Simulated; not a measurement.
# CsB2: what a guessed cell relaxes into

Aim: relax a trial structure of CsB2 and see where it ends.

Program: an electronic-structure code. Level of theory: DFT PBE, scalar-relativistic, plane waves, PAW. These are calculated values, not measurements.

2 further runs of the same task are left out: 1 that didn't finish, 1 set aside as unsound or not needed.

## (1) The starting structure

It takes space group I4/mmm (No. 139, tetragonal). The conventional cell has a = 3.607 Å, b = 3.607 Å, c = 13.362 Å, α = 90.00°, β = 90.00°, γ = 90.00°. Cs (site symmetry 4/mmm) is surrounded by 8 B at 3.33 Å and 4 Cs at 3.61 Å. B (site symmetry 4mm) has 4 Cs at 3.33 Å as nearest neighbours.

Structure file:

```cif
data_structure
_symmetry_space_group_name_H-M 'I4/mmm'
_symmetry_Int_Tables_number 139
_cell_length_a 3.6074
_cell_length_b 3.6074
_cell_length_c 13.3617
_cell_angle_alpha 90.000
_cell_angle_beta 90.000
_cell_angle_gamma 90.000
_cell_volume 173.88
loop_
_atom_site_label
_atom_site_type_symbol
_atom_site_symmetry_multiplicity
_atom_site_Wyckoff_symbol
_atom_site_fract_x
_atom_site_fract_y
_atom_site_fract_z
_atom_site_occupancy
Cs1 Cs 2 a 0.00000 0.00000 0.00000 1
B1 B 4 e 0.50000 0.50000 0.16060 1
```

Recipe of the guess: species swapped into a database cell of Er2Mg (I4/mmm, No. 139), with B on the Er sites and Cs on the Mg sites. The dimensions are guesses.

## (2) The guess as it stands, on a coarse mesh

Input file input.yaml:

```yaml
crystal:
  lattice:
    - [-1.80371095, 1.80371095, 6.68085455]
    - [1.80371095, -1.80371095, 6.68085455]
    - [1.80371095, 1.80371095, -6.68085455]
  atoms:
    - { symbol: Cs, position: [0.0, 0.0, 0.0] }
    - { symbol: B, position: [0.66060323, 0.66060323, 0.0] }
    - { symbol: B, position: [0.33939677, 0.33939677, 0.0] }
basis:
  ecutwfc: 420
kpoints:
  mp_grid: { grid: [6, 6, 6] }
hamiltonian:
  xc: pbe
scf:
  occupations: { method: gaussian, width: 0.1 }
  lower_state_search: "off"
output:
  forces: true
  stress: true
  eigenvalues: true
```

Launch:

```console
> dft run input.yaml --threads 1 --pin off --max-ram 2048MiB --backend cpu --events-out ev --progress --plain --runs-dir out
```

Standard output (excerpt; [...] marks lines left out):

```text
Warning: RAYON_NUM_THREADS=1 ignored (pool sized by the plan → 1); use --threads N
[...]
Pseudopotentials: kind: paw
Pseudopotential: Cs, paw, valence charge 9, recommended cutoff 420 eV (normal), Cs.paw
Pseudopotential: B, paw, valence charge 3, recommended cutoff 420 eV (normal), B.paw
Functional definition: PBE
[...]
Crystal: 3 atoms, lattice volume = 86.941 Å³
Basis set: ecut = 420 eV, 1659 PW (Γ), FFT grids on a1+a3, a2+a3, a3, exchange–correlation on 50×50×96 points (8 copies of the dense FFT grid, shifted against one another)
Bands: 12, of which v1, the nominal top of the filled ones, is band 8 counted from 1 (7 counted from 0)
Symmetry: 16 space group operations
[...]
SCF converged after 7 iterations
Free energy (F): -5973.701917 eV
[...]
E sigma→0 (E₀):  -5973.694260 eV
Entropy (-TS):   -0.015314 eV (-5.105 meV/atom)
Fermi energy:    3.769601 eV
[...]
--- Forces (eV/Å), atoms counted from 1 ---
  atom   1  Cs     0.00000000     0.00000000     0.00000000
  atom   2  B     -0.00000000     0.00000000     1.15167404
  atom   3  B      0.00000000    -0.00000000    -1.15167404
[...]
--- Stress (GPa, compression-positive) ---
       -1.262212       0.000000       0.000000
        0.000000      -1.262212      -0.000000
        0.000000      -0.000000      -5.078497
  P = ⅓ Tr σ = -2.5343 GPa (-25.343 kbar)
--- Band table (eV; the first three rows and the last of 30) ---
  k-point 0: bands = ["-18.3438", "-5.5395", "-4.1463", "-4.1463", "-2.5791", "-0.1123", "2.8859", "5.4996", "5.4996", "6.3594", "6.6425", "6.6425"]
[...]
```

Run time: 2 s. Hardware: 1 thread of Arm Neoverse V1, shared host; peak memory 0.33 GiB.

The probe gives pressure -2.5 GPa, largest force 1.15 eV/Å, gap on this mesh none (metal). A guess like this is first relaxed loosely on the coarse mesh.

## (3) Coarse relaxation

input.yaml, as its differences from that of step 2:

```diff
@@ -22 +22,6 @@
   eigenvalues: true
+relax:
+  adjacent_minimum: "off"
+  f_tol: 0.04
+  max_steps: 70
+  cell: { stress_tol: 0.4 }
```

Launch:

```console
> dft run input.yaml --threads 1 --pin off --max-ram 2048MiB --backend cpu --events-out ev --progress --plain --runs-dir out
```

Standard output:

```text
Warning: RAYON_NUM_THREADS=1 ignored (pool sized by the plan → 1); use --threads N
basis.fft_grid_basis auto: the FFT boxes are laid along the combinations [[1, 0, 1], [0, 1, 1], [0, 0, 1]] of the cell's own vectors, 3.607, 3.607 and 7.151 Å long. The dense box has 25×25×48 points. Along the cell's own vectors, as sized, it would have 48×48×48, 3.69 times as many. Of the 16 symmetry operations that the crystal satisfies within crystal.symmetry.tolerance (time reversal apart; of a slab, those that keep its plane) the dense box along the cell's own vectors carries 16, and the one as laid loses 12 of those. basis.fft_grid_basis: typed keeps the cell's own vectors: state it where this run's energies or levels are differenced outside the engine with another run's, or held beside a run that keeps those vectors.
Engine: dft, aarch64-unknown-linux-gnu
[... 4 set-up lines as earlier in the session ...]
  parameter kappa = 0.804
  parameter beta = 0.06672455060314922
  exchange = pbe_x(kappa = kappa, mu = beta*pi^2/3)
  correlation = pbe_c(beta = beta)
Crystal: 3 atoms, lattice volume = 86.941 Å³
Basis set: ecut = 420 eV, 1659 PW (Γ), FFT grids on a1+a3, a2+a3, a3, exchange–correlation on 50×50×96 points (8 copies of the dense FFT grid, shifted against one another)
Bands: 12, of which v1, the nominal top of the filled ones, is band 8 counted from 1 (7 counted from 0)
[... 1 set-up line as earlier in the session ...]
Space group: I4/mmm (ITA 139), of the structure as read, at distance tolerance 4.4e-5 Å
k-points: 30 of 216
Non-local potential: Cs, projectors of the file, l = 0: 3, l = 1: 2, l = 2: 2, l = 3: 2
Non-local potential: B, projectors of the file, l = 0: 2, l = 1: 2, l = 2: 1
PAW form: soft (Blöchl's): semilocal exchange-correlation on the pseudo side does not see the compensation charge
PAW one-centre angular grid: Cs, 194 points (default); XC on 64 Gauss nodes
PAW one-centre angular grid: B, 110 points (default); XC on 64 Gauss nodes
Initial density: superposition of atomic densities (neutral atoms: chi_scale 0, normalization atom), corrected by the library's trained network
Initial wavefunctions: pseudopotential atomic-orbital guess
Functional: x = pbe(κ = 0.804, μ = 0.2195149727645171), c = pbe(β = 0.06672455060314922)
SCF iter   1: F=—  HF=-5973.706289 eV  |F-HF|=—  |Δ(HF+E_count)|=         —  Δρ=4.62e-3  dr2=3.45e-2  ethr=1.77e-3  ⟨swp⟩=6.8  Hψ=2275  notcnv=0
preconditioner: auto → Kerker (q_TF=auto, 2.036 Å⁻¹)  [metal: Δε(μ)=0.045 eV  Ē_g=7.213 eV  σ=0.100 eV  W_gap=0.25  n_scr=12 (ndim 8)  ℏωp=14.4 eV  f_vac=0.000  D(μ)=3.20/eV (n_scr^D=24)]
SCF iter   2: F=—  HF=-5973.703248 eV  |F-HF|=—  |Δ(HF+E_count)|=   3.04e-3  Δρ=2.45e-3  dr2=1.32e-2  ethr=2.30e-4  ⟨swp⟩=1.0  Hψ=600  notcnv=0
SCF iter   3: F=—  HF=-5973.701935 eV  |F-HF|=—  |Δ(HF+E_count)|=   1.31e-3  Δρ=6.64e-4  dr2=6.29e-4  ethr=8.79e-5  ⟨swp⟩=2.0  Hψ=410  notcnv=0
SCF iter   4: F=—  HF=-5973.701960 eV  |F-HF|=—  |Δ(HF+E_count)|=   2.50e-5  Δρ=2.65e-4  dr2=2.10e-4  ethr=4.20e-6  ⟨swp⟩=2.3  Hψ=530  notcnv=0
SCF iter   5: F=—  HF=-5973.701921 eV  |F-HF|=—  |Δ(HF+E_count)|=   3.90e-5  Δρ=7.70e-5  dr2=1.88e-5  ethr=1.40e-6  ⟨swp⟩=1.8  Hψ=385  notcnv=0
SCF iter   6: F=—  HF=-5973.701917 eV  |F-HF|=—  |Δ(HF+E_count)|=   3.77e-6  Δρ=1.59e-5  dr2=2.92e-7  ethr=1.25e-7  ⟨swp⟩=2.7  Hψ=545  notcnv=0
SCF iter   7: F=-5973.701917 eV  HF=-5973.701917 eV  |F-HF|=1.09e-8  |Δ(HF+E_count)|=   1.23e-7  Δρ=3.32e-6  dr2=1.24e-8  ethr=6.67e-10  ⟨swp⟩=6.2  Hψ=1823  notcnv=0
SCF 1 converged in 7 iterations: F = -5973.701917 eV  dr2 = 1.24e-8
relax step   1: F+E_penalty+E_count = -5973.70191747 eV  Δ(F+E_penalty+E_count) = +0.000e0 eV  max|allowed force component| = 1.152e0 eV/Å  Δτ_max = 0.0000 Å  P = -2.534 GPa  Ω = 86.941 Å³  (7 SCF iters, dr2 threshold 1.00e-7 eV, accepted)
Crystal: 3 atoms, lattice volume = 83.992 Å³
Basis set: ecut = 420 eV, 1637 PW (Γ), FFT grids on a1+a3, a2+a3, a3, exchange–correlation on 50×50×96 points (8 copies of the dense FFT grid, shifted against one another)
Initial density: handed on by an earlier stage of this run
Initial wavefunctions: those handed on with the density
iter 1 solved again at ethr=4.38e-4 eV; its pass at ethr=3.10e-3 eV (dr2=6.58e-2 eV) is discarded
SCF iter   1: F=—  HF=-5974.274483 eV  |F-HF|=—  |Δ(HF+E_count)|=         —  Δρ=8.67e-3  dr2=6.58e-2  ethr=4.38e-4  ⟨swp⟩=1.0  Hψ=2720  notcnv=0
preconditioner: auto → Kerker (q_TF=auto, 2.047 Å⁻¹)  [metal: Δε(μ)=0.053 eV  Ē_g=7.438 eV  σ=0.100 eV  W_gap=0.29  n_scr=12 (ndim 8)  ℏωp=14.6 eV  f_vac=0.000  D(μ)=2.87/eV (n_scr^D=24)]
SCF iter   2: F=—  HF=-5974.261746 eV  |F-HF|=—  |Δ(HF+E_count)|=   1.27e-2  Δρ=4.52e-3  dr2=1.89e-2  ethr=4.38e-4  ⟨swp⟩=1.0  Hψ=360  notcnv=0
SCF iter   3: F=—  HF=-5974.257130 eV  |F-HF|=—  |Δ(HF+E_count)|=   4.62e-3  Δρ=5.21e-4  dr2=5.24e-4  ethr=1.26e-4  ⟨swp⟩=2.0  Hψ=450  notcnv=0
SCF iter   4: F=—  HF=-5974.257088 eV  |F-HF|=—  |Δ(HF+E_count)|=   4.22e-5  Δρ=1.91e-4  dr2=5.34e-5  ethr=3.49e-6  ⟨swp⟩=2.4  Hψ=560  notcnv=0
SCF iter   5: F=—  HF=-5974.257091 eV  |F-HF|=—  |Δ(HF+E_count)|=   3.29e-6  Δρ=8.15e-5  dr2=1.13e-5  ethr=3.56e-7  ⟨swp⟩=1.3  Hψ=386  notcnv=0
SCF iter   6: F=—  HF=-5974.257090 eV  |F-HF|=—  |Δ(HF+E_count)|=   1.12e-6  Δρ=2.09e-5  dr2=4.24e-7  ethr=7.53e-8  ⟨swp⟩=2.7  Hψ=572  notcnv=0
SCF iter   7: F=-5974.257090 eV  HF=-5974.257090 eV  |F-HF|=5.43e-9  |Δ(HF+E_count)|=   1.58e-7  Δρ=3.32e-6  dr2=1.66e-8  ethr=2.00e-9  ⟨swp⟩=5.0  Hψ=1757  notcnv=0
SCF 2 converged in 7 iterations: F = -5974.257090 eV  dr2 = 1.66e-8
relax step   2: F+E_penalty+E_count = -5974.25709004 eV  Δ(F+E_penalty+E_count) = -5.552e-1 eV  max|allowed force component| = 1.289e0 eV/Å  Δτ_max = 0.1950 Å  P = -3.997 GPa  Ω = 83.992 Å³  energy of the carried Pulay correction = +4.906e-4 eV  (7 SCF iters, dr2 threshold 3.00e-7 eV, accepted)
Crystal: 3 atoms, lattice volume = 79.994 Å³
Basis set: ecut = 420 eV, 1541 PW (Γ), FFT grids on a1+a3, a2+a3, a3, exchange–correlation on 50×50×96 points (8 copies of the dense FFT grid, shifted against one another)
iter 1 solved again at ethr=3.89e-4 eV; its pass at ethr=3.10e-3 eV (dr2=5.84e-2 eV) is discarded
SCF iter   1: F=—  HF=-5974.847919 eV  |F-HF|=—  |Δ(HF+E_count)|=         —  Δρ=8.26e-3  dr2=5.96e-2  ethr=3.89e-4  ⟨swp⟩=1.0  Hψ=2749  notcnv=0
preconditioner: auto → Kerker (q_TF=auto, 2.064 Å⁻¹)  [metal: Δε(μ)=0.036 eV  Ē_g=7.826 eV  σ=0.100 eV  W_gap=0.20  n_scr=12 (ndim 8)  ℏωp=15.0 eV  f_vac=0.000  D(μ)=3.77/eV (n_scr^D=32)]
SCF iter   2: F=—  HF=-5974.835012 eV  |F-HF|=—  |Δ(HF+E_count)|=   1.29e-2  Δρ=4.03e-3  dr2=1.43e-2  ethr=3.89e-4  ⟨swp⟩=1.0  Hψ=360  notcnv=0
SCF iter   3: F=—  HF=-5974.831242 eV  |F-HF|=—  |Δ(HF+E_count)|=   3.77e-3  Δρ=5.41e-4  dr2=1.66e-4  ethr=9.51e-5  ⟨swp⟩=2.0  Hψ=447  notcnv=0
SCF iter   4: F=—  HF=-5974.831233 eV  |F-HF|=—  |Δ(HF+E_count)|=   8.86e-6  Δρ=1.24e-4  dr2=1.23e-5  ethr=1.11e-6  ⟨swp⟩=2.3  Hψ=500  notcnv=0
SCF iter   5: F=—  HF=-5974.831235 eV  |F-HF|=—  |Δ(HF+E_count)|=   2.06e-6  Δρ=4.95e-5  dr2=2.61e-6  ethr=8.21e-8  ⟨swp⟩=1.9  Hψ=525  notcnv=0
SCF iter   6: F=-5974.831236 eV  HF=-5974.831236 eV  |F-HF|=3.25e-8  |Δ(HF+E_count)|=   6.64e-7  Δρ=1.23e-5  dr2=7.57e-8  ethr=2.00e-9  ⟨swp⟩=3.3  Hψ=1537  notcnv=0
the search or the solves at the SCF's close seem to have found levels that the self-consistency loop had missed (the run counts 1). By its estimate they hold under 1e-12 electrons; where the run keeps them, the occupations were computed again with them
SCF 3 converged in 6 iterations: F = -5974.831236 eV  dr2 = 7.57e-8
relax step   3: F+E_penalty+E_count = -5974.83123620 eV  Δ(F+E_penalty+E_count) = -5.741e-1 eV  max|allowed force component| = 1.180e0 eV/Å  Δτ_max = 0.1950 Å  P = -5.040 GPa  Ω = 79.994 Å³  energy of the carried Pulay correction = +1.184e-3 eV  (6 SCF iters, dr2 threshold 3.00e-7 eV, accepted)
[... 11 lines left out ...]
relax step   4: F+E_penalty+E_count = -5975.52116254 eV  Δ(F+E_penalty+E_count) = -6.899e-1 eV  max|allowed force component| = 1.487e0 eV/Å  Δτ_max = 0.1950 Å  P = -5.927 GPa  Ω = 74.100 Å³  energy of the carried Pulay correction = +2.268e-3 eV  (6 SCF iters, dr2 threshold 3.00e-7 eV, accepted)
[... 11 lines left out ...]
relax step   5: F+E_penalty+E_count = -5976.22662711 eV  Δ(F+E_penalty+E_count) = -7.055e-1 eV  max|allowed force component| = 1.078e0 eV/Å  Δτ_max = 0.1957 Å  P = -6.562 GPa  Ω = 68.818 Å³  energy of the carried Pulay correction = +3.310e-3 eV  (6 SCF iters, dr2 threshold 3.00e-7 eV, accepted)
[... 11 lines left out ...]
relax step   6: F+E_penalty+E_count = -5976.96896651 eV  Δ(F+E_penalty+E_count) = -7.423e-1 eV  max|allowed force component| = 8.253e-1 eV/Å  Δτ_max = 0.1924 Å  P = -5.402 GPa  Ω = 61.306 Å³  energy of the carried Pulay correction = +4.920e-3 eV  (6 SCF iters, dr2 threshold 3.00e-7 eV, accepted)
[... 12 lines left out ...]
relax step   7: F+E_penalty+E_count = -5977.29225925 eV  Δ(F+E_penalty+E_count) = -3.233e-1 eV  max|allowed force component| = 2.507e-1 eV/Å  Δτ_max = 0.1776 Å  P = +0.212 GPa  Ω = 55.236 Å³  energy of the carried Pulay correction = +6.345e-3 eV  (7 SCF iters, dr2 threshold 3.00e-7 eV, accepted)
[... 10 lines left out ...]
relax step   8: F+E_penalty+E_count = -5977.30792254 eV  Δ(F+E_penalty+E_count) = -1.566e-2 eV  max|allowed force component| = 7.749e-2 eV/Å  Δτ_max = 0.0216 Å  P = +0.053 GPa  Ω = 55.502 Å³  energy of the carried Pulay correction = +6.280e-3 eV  (6 SCF iters, dr2 threshold 3.00e-7 eV, accepted)
[... 11 lines left out ...]
relax step   9: F+E_penalty+E_count = -5977.31267534 eV  Δ(F+E_penalty+E_count) = -4.753e-3 eV  max|allowed force component| = 2.335e-4 eV/Å  Δτ_max = 0.0074 Å  P = +0.203 GPa  Ω = 55.687 Å³  energy of the carried Pulay correction = +6.235e-3 eV  (6 SCF iters, dr2 threshold 3.00e-7 eV, accepted)
Basis set: ecut = 420 eV, 1065 PW (Γ), FFT grids on a1+a3, a2+a3, a3, exchange–correlation on 48×48×90 points (8 copies of the dense FFT grid, shifted against one another)
Initial wavefunctions: pseudopotential atomic-orbital guess (no wavefunctions were taken with the density)
iter 1 solved again at ethr=1.46e-6 eV; its pass at ethr=3.10e-3 eV (dr2=2.19e-4 eV) is discarded
SCF iter   1: F=—  HF=-5977.310063 eV  |F-HF|=—  |Δ(HF+E_count)|=         —  Δρ=1.89e-4  dr2=2.01e-6  ethr=1.46e-6  ⟨swp⟩=2.5  Hψ=3471  notcnv=0
preconditioner: auto → Kerker (q_TF=auto, 2.193 Å⁻¹)  [metal: Δε(μ)=0.034 eV  Ē_g=9.703 eV  σ=0.100 eV  W_gap=0.19  n_scr=12 (ndim 8)  ℏωp=17.9 eV  f_vac=0.000  D(μ)=3.92/eV (n_scr^D=42)]
SCF iter   2: F=—  HF=-5977.310084 eV  |F-HF|=—  |Δ(HF+E_count)|=   2.13e-5  Δρ=1.01e-4  dr2=6.92e-7  ethr=1.34e-8  ⟨swp⟩=2.1  Hψ=515  notcnv=0
SCF iter   3: F=—  HF=-5977.310091 eV  |F-HF|=—  |Δ(HF+E_count)|=   6.47e-6  Δρ=1.60e-5  dr2=1.87e-8  ethr=4.62e-9  ⟨swp⟩=2.0  Hψ=507  notcnv=0
SCF iter   4: F=-5977.310091 eV  HF=-5977.310091 eV  |F-HF|=4.00e-11  |Δ(HF+E_count)|=   1.58e-7  Δρ=1.19e-6  dr2=6.83e-10  ethr=1.28e-11  ⟨swp⟩=5.5  Hψ=1545  notcnv=0
SCF 10 converged in 4 iterations: F = -5977.310091 eV  dr2 = 6.83e-10
relax step  10: F+E_penalty+E_count = -5977.31009103 eV  Δ(F+E_penalty+E_count) = +2.584e-3 eV  max|allowed force component| = 9.265e-5 eV/Å  Δτ_max = 0.0000 Å  P = +0.165 GPa  Ω = 55.687 Å³  stress off target by 1.76e-1 GPa  SCF on the basis re-selected at this cell (its energy is not comparable with the rows above)  (4 SCF iters)
basis re-selected at this cell: Δ(F+E_penalty+E_count) = +2.584e-3 eV, ΔP = -0.038 GPa vs the last step (what re-selecting the basis moved, of the pressure what is left beyond the Pulay correction that the steps carried, after the strain that the cell walked since its last selection, with what the two solves' SCF thresholds leave and, on support functions, any second-order correction that the steps lacked; it is no measure of the basis error at this ecutwfc). The dense FFT grid was sized anew with the basis: this SCF ran on 24×24×45 points, the steps before it on 25×25×48, so part of this shift can come from that change (see relax.cell in the input reference). This SCF's stress stands 1.76e-1 GPa from its target on what of the cell is left free (relax.cell.stress_tol is 4.00e-1 GPa) and its largest allowed force component is 9.26e-5 eV/Å (relax.f_tol is 4.00e-2 eV/Å): within both
SCF converged after 4 iterations
Free energy (F): -5977.310091 eV
Harris-Foulkes:  -5977.310091 eV  (|F-HF|=4.00e-11)
Internal energy: -5977.290511 eV  (E = F + TS)
E sigma→0 (E₀):  -5977.300301 eV
Entropy (-TS):   -0.019580 eV (-6.527 meV/atom)
Fermi energy:    8.367785 eV
--- Per-component energies (eV) ---
  E_band       = -6.105342
  E_kinetic    = 225.351125
  E_local      = -197.534498  (includes V_loc(G=0)·N_el)
  E_nonlocal   = 56.624656
  E_hartree    = 66.625006
  E_xc         = -235.031531
  E_vxc        = -198.361959  (∫ρ·V_xc dr)
  E_paw        = -5223.363125  (= ΣΔE_a)
  E_vpaw       = -25.434655  (= ΣTr[D̂ρ^β])
  E_aug_tail   = -0.000005  (compensation charges beyond the density's cutoff)
  E_ewald      = -669.962140
  E_smearing   = -0.019580  (= −TS)
  E_closure    = 0.000000  (closes the sum)
  Σ components = -5977.310091   (vs F -5977.310091, Δ=0.00e0)
--- Forces (eV/Å), atoms counted from 1 ---
  atom   1  Cs    -0.00000000     0.00000000     0.00000000
  atom   2  B      0.00000000    -0.00000000     0.00009265
  atom   3  B     -0.00000000    -0.00000000    -0.00009265
  max |Σ_I F_I| component: 1.56e-17 eV/Å
--- Stress (GPa, compression-positive) ---
        0.176131      -0.000000       0.000000
       -0.000000       0.176131       0.000000
        0.000000       0.000000       0.143176
  P = ⅓ Tr σ = 0.1651 GPa (1.651 kbar)
--- Band table (eV; the first three rows and the last of 30) ---
  k-point 0: bands = ["-15.7242", "-2.3907", "-1.8617", "1.2020", "1.2020", "6.5195", "8.6788", "8.6788", "10.2180", "10.6350", "12.5320", "12.8058"]
  k-point 1: bands = ["-15.2010", "-1.8630", "-1.1801", "-0.5422", "-0.4416", "6.8584", "7.0560", "7.4989", "12.2657", "13.1156", "13.3237", "14.1413"]
  k-point 2: bands = ["-13.9782", "-2.7370", "-2.7244", "-0.7069", "1.1252", "5.0105", "5.7762", "8.5943", "8.9186", "10.0235", "11.6430", "12.8861"]
  k-point 29: bands = ["-15.7229", "-3.1600", "-0.5596", "1.1986", "1.1986", "4.9763", "8.7245", "8.7245", "10.2039", "10.6261", "13.4626", "13.7011"]
--- Relaxed structure (9 steps of the walk, 9 accepted, 1 SCFs on fresh bases) ---
  F+E_penalty+E_count = -5977.31009103 eV   max|allowed force component| = 9.265e-5 eV/Å   (the final SCF, on the basis selected at the relaxed cell)
  cell:  # Å, volume = 55.6873 Å³
    - [-1.4985636349546045, 1.4985636349546045, 6.199346526511715]
    - [1.4985636349546045, -1.4985636349546045, 6.199346526511715]
    - [1.4985636349546045, 1.4985636349546045, -6.199346526511715]
  atoms:
    - { symbol: Cs, position: [-2.0772474095869148e-18, -2.0772474095869198e-18, -5.0582337304534184e-33] }
    - { symbol: B, position: [0.7445424262657115, 0.7445424262657115, 4.290035510670637e-33] }
    - { symbol: B, position: [0.2554575737342882, 0.2554575737342882, 3.212848624648954e-33] }
```

It took 21 s on 1 thread of Arm Neoverse V1, shared host; peak memory 0.35 GiB.

Relaxation path:

| step | E - E(step 1) (eV/cell) | largest force component (eV/Å) | pressure (GPa) | volume (Å³) |
| --- | --- | --- | --- | --- |
| 1 | 0.0000 | 1.1517 | -2.53 | 86.94 |
| 2 | -0.5552 | 1.2894 | -4.00 | 83.99 |
| 3 | -1.1293 | 1.1798 | -5.04 | 79.99 |
| 4 | -1.8192 | 1.4874 | -5.93 | 74.10 |
| 5 | -2.5247 | 1.0780 | -6.56 | 68.82 |
| 6 | -3.2670 | 0.8253 | -5.40 | 61.31 |
| 7 | -3.5903 | 0.2507 | 0.21 | 55.24 |
| 8 | -3.6060 | 0.0775 | 0.05 | 55.50 |
| 9 | -3.6108 | 0.0002 | 0.20 | 55.69 |
| 10 | -3.6082 | 0.0001 | 0.17 | 55.69 |

Step 1 is the start. Step 10 repeats the geometry before it on a plane-wave basis chosen anew for that cell, so its energy need not be comparable with the rows above.

Lengths and angles in the start's conventional setting:

|  | before | after | change |
| --- | --- | --- | --- |
| a (Å) | 3.607 | 2.997 | -16.9 % |
| b (Å) | 3.607 | 2.997 | -16.9 % |
| c (Å) | 13.362 | 12.399 | -7.2 % |
| volume (Å³/atom) | 28.98 | 18.56 | -35.9 % |
| shortest distance (Å) | 3.333 | 2.124 | -36.3 % |
| space group (0.01 Å) | I4/mmm | I4/mmm | same |

The run keeps the 16 symmetry operations of the start, so it could not have lowered the symmetry.

[end of part 1 of 4]
